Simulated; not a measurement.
# Eu (Fm-3m): scan of the energy under strain

A script is to give a scan of the energy under strain; the system is Eu (Fm-3m).

All numbers are computed with an electronic-structure code through its Python package. Level of theory: DFT PBEsol, plane waves, PAW.

## Step 1: The system

It takes space group Fm-3m (No. 225, cubic). Conventional cell: a = 5.579 Å, b = 5.579 Å, c = 5.579 Å, α = 90.00°, β = 90.00°, γ = 90.00°. Eu (site symmetry m-3m) is surrounded by 12 Eu at 3.94 Å.

No structure file is read: the coordinates are typed or built in the script.

## Step 2: The script

strain_eu.py

```python
import logging
import sys

import dft as az
import numpy as np

logging.basicConfig(stream=sys.stdout, format="%(name)s: %(message)s")
log = logging.getLogger("dft_job")
log.setLevel(logging.INFO)

VECTORS = np.array([
    [0.0, 2.7893, 2.7893],
    [2.7893, 0.0, 2.7893],
    [2.7893, 2.7893, 0.0],
])
SITES = [
    ("Eu", (0.0, 0.0, 0.0), 9.1),
]


def build(cell):
    crystal = az.Crystal(lattice=az.Lattice.of(cell))
    for symbol, position, moment in SITES:
        crystal = crystal.atom(symbol, position, moment=moment or None)
    return crystal


def main() -> None:
    values = np.linspace(-0.03, 0.03, 5)
    energies = []
    for d in values:
        strain = np.diag([0, 0, d])
        cell = VECTORS @ (np.eye(3) + strain)
        setup = (
            build(cell).calculation()
            .functional(az.Functional.PBESOL)
            .pseudopotentials("paw")
            .basis(470)
            .occupations("Gaussian", width=0.15)
            .spin("collinear")
            .scf(tolerance=1e-10)
            .kpoints(11, 11, 11)
        )
        r = setup.run(threads=1).report
        energies.append(r["free_energy_ev"] / len(SITES))
        log.info(f"d = {d:+.4f}  F = {energies[-1]:.5f} eV/atom")
    energies = np.array(energies)

    for value, e in zip(values, energies):
        log.info(f"strain {value:7.3f}   E - Emin = {1000 * (e - energies.min()):9.3f} meV/atom")
    np.savetxt("strain.csv", np.column_stack([values, energies]), fmt="%.6f", delimiter=",", header="strain,energy_eV_per_atom")
    curvature = 2 * np.polyfit(values, energies, 3)[1]
    volume = abs(np.linalg.det(VECTORS)) / len(SITES)
    log.info(f"d2E/dd2 over the volume: {curvature / volume * 160.21766:.1f} GPa")


if __name__ == "__main__":
    main()
```

## Step 3: The run

Command:

```sh
> python strain_eu.py
```

The log of the run:

```text
DeckWarning: where an SCF of this run starts from atoms to list the orders of its open shells, Eu (site 0, from 0) starts with 6.32 μB on its 4f shell and 0.68 μB on its 5d shell, in the place of the 9.10 μB that the deck gives it: its open shells can hold no [...]
dft_job: d = -0.0300  F = -8664.42152 eV/atom
dft_job: d = -0.0150  F = -8664.41557 eV/atom
dft_job: d = +0.0000  F = -8664.40862 eV/atom
dft_job: d = +0.0150  F = -8664.40069 eV/atom
dft_job: d = +0.0300  F = -8664.39181 eV/atom
dft_job: strain  -0.030   E - Emin =     0.000 meV/atom
dft_job: strain  -0.015   E - Emin =     5.954 meV/atom
dft_job: strain   0.000   E - Emin =    12.906 meV/atom
dft_job: strain   0.015   E - Emin =    20.837 meV/atom
dft_job: strain   0.030   E - Emin =    29.714 meV/atom
dft_job: d2E/dd2 over the volume: 16.0 GPa
```

(Warnings from the package without file and line, shortened.)

Run time: 67 s. Hardware: 1 thread of AMD EPYC 7R43 (Zen 3), shared host; peak memory 0.58 GiB.

It wrote strain.csv:

```csv
# strain,energy_eV_per_atom
-0.030000,-8664.421524
-0.015000,-8664.415570
0.000000,-8664.408618
0.015000,-8664.400687
0.030000,-8664.391810
```

## Step 4: Run by run

The 5 runs, in the order started:

| run | strain | energy from run 1 (meV/atom) | moment (μB/cell) | SCF cycles | CPU time (s) |
| --- | --- | --- | --- | --- | --- |
| 1 | -0.030 | 0.00 | 7.45 | 14 | 15 |
| 2 | -0.015 | 5.95 | 7.45 | 14 | 14 |
| 3 | 0.000 | 12.91 | 7.44 | 14 | 6.8 |
| 4 | 0.015 | 20.84 | 7.44 | 14 | 15 |
| 5 | 0.030 | 29.71 | 7.44 | 14 | 15 |

Energies are free energies F = E - TS of the smeared occupations. 

## Step 5: Results

| quantity | value |
| --- | --- |
| curvature under the strain | 16.0 GPa |
| runs compared | 5 |
| range of energy | 29.71 meV/atom |
| lowest point, strain | -0.030 |

**Reading.** Against the unstrained cell the energy per atom changes by -12.91 meV at one end of the scan and +16.81 meV at the other, and its second derivative over the volume is 16.0 GPa. The lowest row is an end of the scan, as the cell stands under stress. Notes:
- Open f shells: without a Hubbard U, without spin-orbit coupling; the state reached hangs on the start and needn't be the lowest.
- The free energy holds a sizeable smearing term, which stands for no physical temperature.
- The curvature belongs to this strain pattern and to the cell's stress; it equals a single elastic constant only for simple patterns.
- In a metal a curvature from energy changes of a few meV or less hangs on mesh and smearing, in size and even in sign.
- This isn't the structure that Eu takes at ambient conditions.
- The ions keep their fractional positions (clamped ions). Whether this is the phase that is stable at ambient conditions was not tested.
